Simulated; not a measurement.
# Si: energies, forces and stress near the listed structure, part 2 of 2

Aim: see how energy, forces, stress and gap of Si answer to further strains and shifts, swapped elements, other functionals. Nothing is relaxed unless a step says so.

DFT PBE, scalar-relativistic, plane waves, PAW. Earlier steps stand in the parts before.

## 6. A change within a subgroup

Against the listed cell: strain xx, yy, zz, yz, xz, xy = +0.2, +0.3, +0.0, +1.0, +0.9, +0.4 %; atoms moved by 0.25 Å root mean square, at most 0.29 Å.

input.yaml

```yaml
crystal:
  lattice:
    - [4.3742810043, -2.5689123471, 0.0120284781]
    - [4.3945389281, 2.6033015921, 0.0635753581]
    - [0.0447816989, 0.05183067, 5.1829633387]
  atoms:
    - { symbol: Si, position: [0.6486677147, 0.3125933586, 0.8347093306] }
    - { symbol: Si, position: [0.3513322853, 0.6874066414, 0.1652906694] }
    - { symbol: Si, position: [0.8904410602, 0.1254999697, 0.2990590205] }
    - { symbol: Si, position: [0.1095589398, 0.8745000303, 0.7009409795] }
    - { symbol: Si, position: [0.6518284037, 0.7300271289, 0.5222962023] }
    - { symbol: Si, position: [0.2383609529, 0.1416496621, 0.0047469738] }
    - { symbol: Si, position: [0.3481715963, 0.2699728711, 0.4777037977] }
    - { symbol: Si, position: [0.7616390471, 0.8583503379, -0.0047469738] }
basis:
  ecutwfc: 420
kpoints:
  mp_grid: { grid: [8, 8, 6] }
hamiltonian:
  xc: pbe
scf:
  occupations: { method: gaussian, width: 0.1 }
output:
  forces: true
  stress: true
  eigenvalues: true
  populations: true
  write_density: true
  write_potential: true
  elf: true
  volumetric_format: npy
```

The run is started by

```console
$ dft run input.yaml --threads 1 --pin off --max-ram 2560MiB --backend cpu --events-out ev --progress --plain --runs-dir out
```

What it wrote, shortened:

```text
Warning: RAYON_NUM_THREADS=1 ignored (pool sized by the plan → 1); use --threads N
[...]
Pseudopotentials: kind: paw
Pseudopotential: Si, paw, valence charge 4, recommended cutoff 420 eV (normal), Si.paw
Functional definition: PBE
[...]
Crystal: 8 atoms, lattice volume = 117.512 Å³
Basis set: ecut = 420 eV, 2299 PW (Γ), exchange–correlation on 72×72×72 points (8 copies of the dense FFT grid, shifted against one another)
Bands: 24, of which v1, the nominal top of the filled ones, is band 16 counted from 1 (15 counted from 0)
Symmetry: 2 space group operations
Space group: P-1 (ITA 2), of the structure as read, at distance tolerance 4.9e-5 Å
k-points: 196 of 384
[...]
SCF iter   1: F=—  HF=-5081.548496 eV  |F-HF|=—  |Δ(HF+E_count)|=         —  Δρ=3.76e-3  dr2=2.77e-2  ethr=1.77e-3  ⟨swp⟩=7.2  Hψ=28263  notcnv=0
[...]
  atom   1  Si     1.66906409     2.35787442    -0.55973336
  atom   2  Si    -1.66906409    -2.35787442     0.55973336
  atom   3  Si    -0.15125286     1.17555635     1.32316764
  atom   4  Si     0.15125286    -1.17555635    -1.32316764
  atom   5  Si    -0.21572202    -0.83692577     0.15881847
  atom   6  Si     1.92743803     2.19266040    -0.84748080
  atom   7  Si     0.21572202     0.83692577    -0.15881847
  atom   8  Si    -1.92743803    -2.19266040     0.84748080
[...]
--- Stress (GPa, compression-positive) ---
       11.280482       2.118514      -2.327627
        2.118514      12.216064      -1.647858
       -2.327627      -1.647858       7.980202
  P = ⅓ Tr σ = 10.4922 GPa (104.922 kbar)
--- Band table (eV; the first three rows and the last of 196) ---
[... band rows left out ...]
[...]
--- Löwdin populations: 8 sites ---
  site symbol       q [e]
     0     Si      3.8666
     1     Si      3.8666
     2     Si      3.8796
     3     Si      3.8796
     4     Si      3.9914
     5     Si      3.9097
     6     Si      3.9914
     7     Si      3.9097
  spilling = 0.022044 (of n_electrons = 32.000000)
```

Wall time 95 s (1 thread of an x86-64 CPU, shared host); peak memory 0.65 GiB.

Site by site:

```csv
atom,Löwdin electrons
Si1,3.87
Si2,3.87
Si3,3.88
Si4,3.88
Si5,3.99
Si6,3.91
Si7,3.99
Si8,3.91
```

The Löwdin counts miss 0.71 of the 32 electrons, which the atomic orbitals do not span, so they are no charges.

Density in a lattice plane of the grid's cell (edges 5.07 and 5.18 Å, at 0.125 of the third edge), which holds Si.

Ten even steps from ' ' (0.07 e/Å³) to '@' (0.56 e/Å³):
```
==++****==::..::++####******##%%@@@@%%##**==----
==++**####++++++++****++++**##%%@@@@@@%%##++====
==++****##****++++========++**##%%@@@@%%%%**++++
++++++++++++====----::::----++**####%%%%%%##**++
========--------::::::::::--====++****####****++
==------::::::::::::::----------====++++++++++++
==--::::::::::----========--------------========
----::::::::--==++++****++==----::::::----======
==--::::::::--++****####**++==--::::::--====++++
++==--::::--==++**########**++==------==++******
**==--::::--==++****######**++========++**######
**++==--::----++++********++======++****++++++**
++++==--::::--==++++++++==========++**++::....--
++**++==--------======----------==****==..    ::
**####++==========----::::::::--==++**++--....--
%%%%%%##****++++====--::....::::==++####**==++**
%%%%%%%%%%##****++++==--::::::--==++**##########
**##%%%%##++====++**++==--------==++********++**
++**##**==::..::==**##**++====++++******++======
==++**++--    ..==######**++****######**++==----
```
Columns run along the first of these edges and rows up along the second, over one cell in 24 and 20 even steps from the bottom left corner. Atoms in the plane (fractional): Si at (0.89, 0.30), Si at (0.24, 0.00).

ELF in the same plane.

Ten even steps from '0' (0.18) to '9' (0.78):
```
356532224798778999975321
468875435777678999987543
578999766544457899998765
678898764321235677899887
666665432111123456788887
544433222222223334567776
543222345555443222234565
542123467777664211123566
753223678877775311135688
864224688877876432357999
974224678777887555677899
775323577777776667765456
355322467777665678742332
366533345655433468633541
588754455542111357742222
899877666532000257875335
999986566653100247887667
789853224776422356777656
467521113788654567765323
255312433799777788764211
```
Columns run along the first of these edges and rows up along the second, over one cell in 24 and 20 even steps from the bottom left corner. Atoms in the plane (fractional): Si at (0.89, 0.30), Si at (0.24, 0.00).

Both are smooth fields of the valence electrons: close to the nuclei they are not physical.

The highest ELF values outside the cores: 0.89 on the Si–Si line, 1.2 Å from Si; 0.79 in the shell around Si, 0.9 Å from Si.

Sizes of the forces (eV/Å): Si1 2.94, Si2 2.94, Si3 1.78, Si4 1.78, Si5 0.88, Si6 3.04, Si7 0.88, Si8 3.04.

## 7. Substitution of an element, cell strained: Si → C, first probe

What differs from the listed cell: C takes all sites of Si, and lengths are scaled by 0.811 as a first guess of the size; strain xx, yy, zz, yz, xz, xy = +0.3, +2.0, +1.5, +0.0, +0.0, +0.0 %; atoms moved by 0.15 Å root mean square, at most 0.19 Å.

input.yaml

```yaml
crystal:
  lattice:
    - [3.5563814653, -2.1314495564, 0.0]
    - [3.5563814653, 2.1314495564, 0.0]
    - [0.0, 0.0, 4.2658182322]
  atoms:
    - { symbol: C, position: [0.6856986555, 0.3143013445, 0.8056799168] }
    - { symbol: C, position: [0.3143013445, 0.6856986555, 0.1943200832] }
    - { symbol: C, position: [0.8143013445, 0.1856986555, 0.3056799168] }
    - { symbol: C, position: [0.1856986555, 0.8143013445, 0.6943200832] }
    - { symbol: C, position: [0.6942814041, 0.6942814041, 0.5] }
    - { symbol: C, position: [0.1942814041, 0.1942814041, 0.0] }
    - { symbol: C, position: [0.3057185959, 0.3057185959, 0.5] }
    - { symbol: C, position: [0.8057185959, 0.8057185959, 0.0] }
basis:
  ecutwfc: 420
kpoints:
  mp_grid: { grid: [6, 6, 4] }
hamiltonian:
  xc: pbe
scf:
  occupations: { method: gaussian, width: 0.1 }
output:
  forces: true
  stress: true
  eigenvalues: true
```

The run is started by

```console
$ dft run input.yaml --threads 1 --pin off --max-ram 2560MiB --backend cpu --events-out ev --progress --plain --runs-dir out
```

What it wrote, shortened:

```text
[...]
SCF converged after 6 iterations
Free energy (F): -1973.426212 eV
[...]
E sigma→0 (E₀):  -1973.420207 eV
Entropy (-TS):   -0.012010 eV (-1.501 meV/atom)
Fermi energy:    8.577094 eV
[...]
--- Forces (eV/Å), atoms counted from 1 ---
  atom   1  C      0.00000000     0.65277104    -0.03928008
  atom   2  C      0.00000000    -0.65277104     0.03928008
  atom   3  C      0.00000000    -0.65277104    -0.03928008
  atom   4  C     -0.00000000     0.65277104     0.03928008
  atom   5  C     -2.26618033     0.00000000     0.00000000
  atom   6  C     -2.26618033     0.00000000    -0.00000000
  atom   7  C      2.26618033    -0.00000000    -0.00000000
  atom   8  C      2.26618033    -0.00000000     0.00000000
[...]
--- Stress (GPa, compression-positive) ---
      -14.091645       0.000000       0.000000
        0.000000     -34.509826      -0.000000
        0.000000      -0.000000     -32.776191
  P = ⅓ Tr σ = -27.1259 GPa (-271.259 kbar)
--- Band table (eV; the first three rows and the last of 39) ---
  k-point 0: bands = ["-8.9340", "-2.9211", "-2.1104", "-0.6574", "0.0014", "0.2699", "0.4182", "0.8014", "1.9096", "5.1150", "5.1846", "5.3774", "5.8952", "6.1078", "6.6069", "6.6852", "7.4423", "7.4952", "7.7462", "7.7951", "10.6981", "12.8209", "13.0960", "14.1208"]
[...]
```

Wall time 7.1 s (1 thread of an x86-64 CPU, shared host); peak memory 0.35 GiB.

## 8. Substitution of an element, cell strained: Si → C

input.yaml: that of step 7 with these lines changed.

```diff
@@ -17,3 +17,3 @@
 kpoints:
-  mp_grid: { grid: [6, 6, 4] }
+  mp_grid: { grid: [10, 10, 8] }
 hamiltonian:
```

The run is started by

```console
$ dft run input.yaml --threads 1 --pin off --max-ram 2560MiB --backend cpu --events-out ev --progress --plain --runs-dir out
```

What it wrote, shortened:

```text
Warning: RAYON_NUM_THREADS=1 ignored (pool sized by the plan → 1); use --threads N
[...]
[... 1 set-up line as earlier in the session ...]
Pseudopotential: C, paw, valence charge 4, recommended cutoff 420 eV (normal), C.paw
[... 1 set-up line as earlier in the session ...]
[...]
Crystal: 8 atoms, lattice volume = 64.672 Å³
Basis set: ecut = 420 eV, 1251 PW (Γ), exchange–correlation on 60×60×60 points (8 copies of the dense FFT grid, shifted against one another)
Bands: 24, of which v1, the nominal top of the filled ones, is band 16 counted from 1 (15 counted from 0)
[... 1 set-up line as earlier in the session ...]
Space group: Cmce (ITA 64), of the structure as read, at distance tolerance 4.0e-5 Å
k-points: 155 of 800
[...]
SCF iter   1: F=—  HF=-1973.301158 eV  |F-HF|=—  |Δ(HF+E_count)|=         —  Δρ=7.38e-3  dr2=4.26e-2  ethr=1.77e-3  ⟨swp⟩=4.2  Hψ=14910  notcnv=0
[...]
SCF iter   6: F=-1973.292733 eV  HF=-1973.292733 eV  |F-HF|=1.39e-9  |Δ(HF+E_count)|=   8.96e-8  Δρ=2.63e-6  dr2=2.60e-9  ethr=3.13e-10  ⟨swp⟩=6.9  Hψ=12756  notcnv=0
[...]
SCF converged after 6 iterations
Free energy (F): -1973.292733 eV
[...]
E sigma→0 (E₀):  -1973.282056 eV
Entropy (-TS):   -0.021354 eV (-2.669 meV/atom)
Fermi energy:    8.516056 eV
[...]
--- Forces (eV/Å), atoms counted from 1 ---
  atom   1  C      0.00000000     0.65270183    -0.07169550
  atom   2  C      0.00000000    -0.65270183     0.07169550
  atom   3  C      0.00000000    -0.65270183    -0.07169550
  atom   4  C     -0.00000000     0.65270183     0.07169550
  atom   5  C     -2.35127737    -0.00000000     0.00000000
  atom   6  C     -2.35127737    -0.00000000    -0.00000000
  atom   7  C      2.35127737     0.00000000    -0.00000000
  atom   8  C      2.35127737     0.00000000     0.00000000
[...]
--- Stress (GPa, compression-positive) ---
      -14.823213       0.000000       0.000000
        0.000000     -31.518506      -0.000000
        0.000000      -0.000000     -35.217649
  P = ⅓ Tr σ = -27.1865 GPa (-271.865 kbar)
--- Band table (eV; the first three rows and the last of 155) ---
[... band rows left out ...]
[...]
```

Run time: 21 s. Hardware: 1 thread of an x86-64 CPU, shared host; peak memory 0.46 GiB.

## 9. All points side by side

This closing draws on all 2 parts.

```
step                                               case  energy (meV/atom)  pressure (GPa)  largest force (eV/Å)  gap on the mesh (eV)
   2                         a change within a subgroup               +0.0            11.0                  0.87                  0.00
   4    another functional, on a distorted cell: r2SCAN                n/a            -6.5                  0.53                  0.00
   5       another functional, on a distorted cell: LDA                n/a            19.0                  2.73                  0.00
   6                         a change within a subgroup            +107.9*            10.5                  3.04                  0.00
   8  substitution of an element, cell strained: Si → C                n/a           -27.2                  2.35                  0.00
```

Energies are counted from step 2, with the smearing taken to zero; a star marks another k mesh, which can shift energies by itself, so starred rows don't rank against the others. Other atoms or functionals have another zero of energy (n/a). A gap of 0.00 means none on the mesh at this level.

Among the distorted cells of the listed formula and level the largest force, 3.04 eV/Å, comes in step 6, shared by 2 atoms. The distorted cells of the listed formula and level show no gap on the mesh.
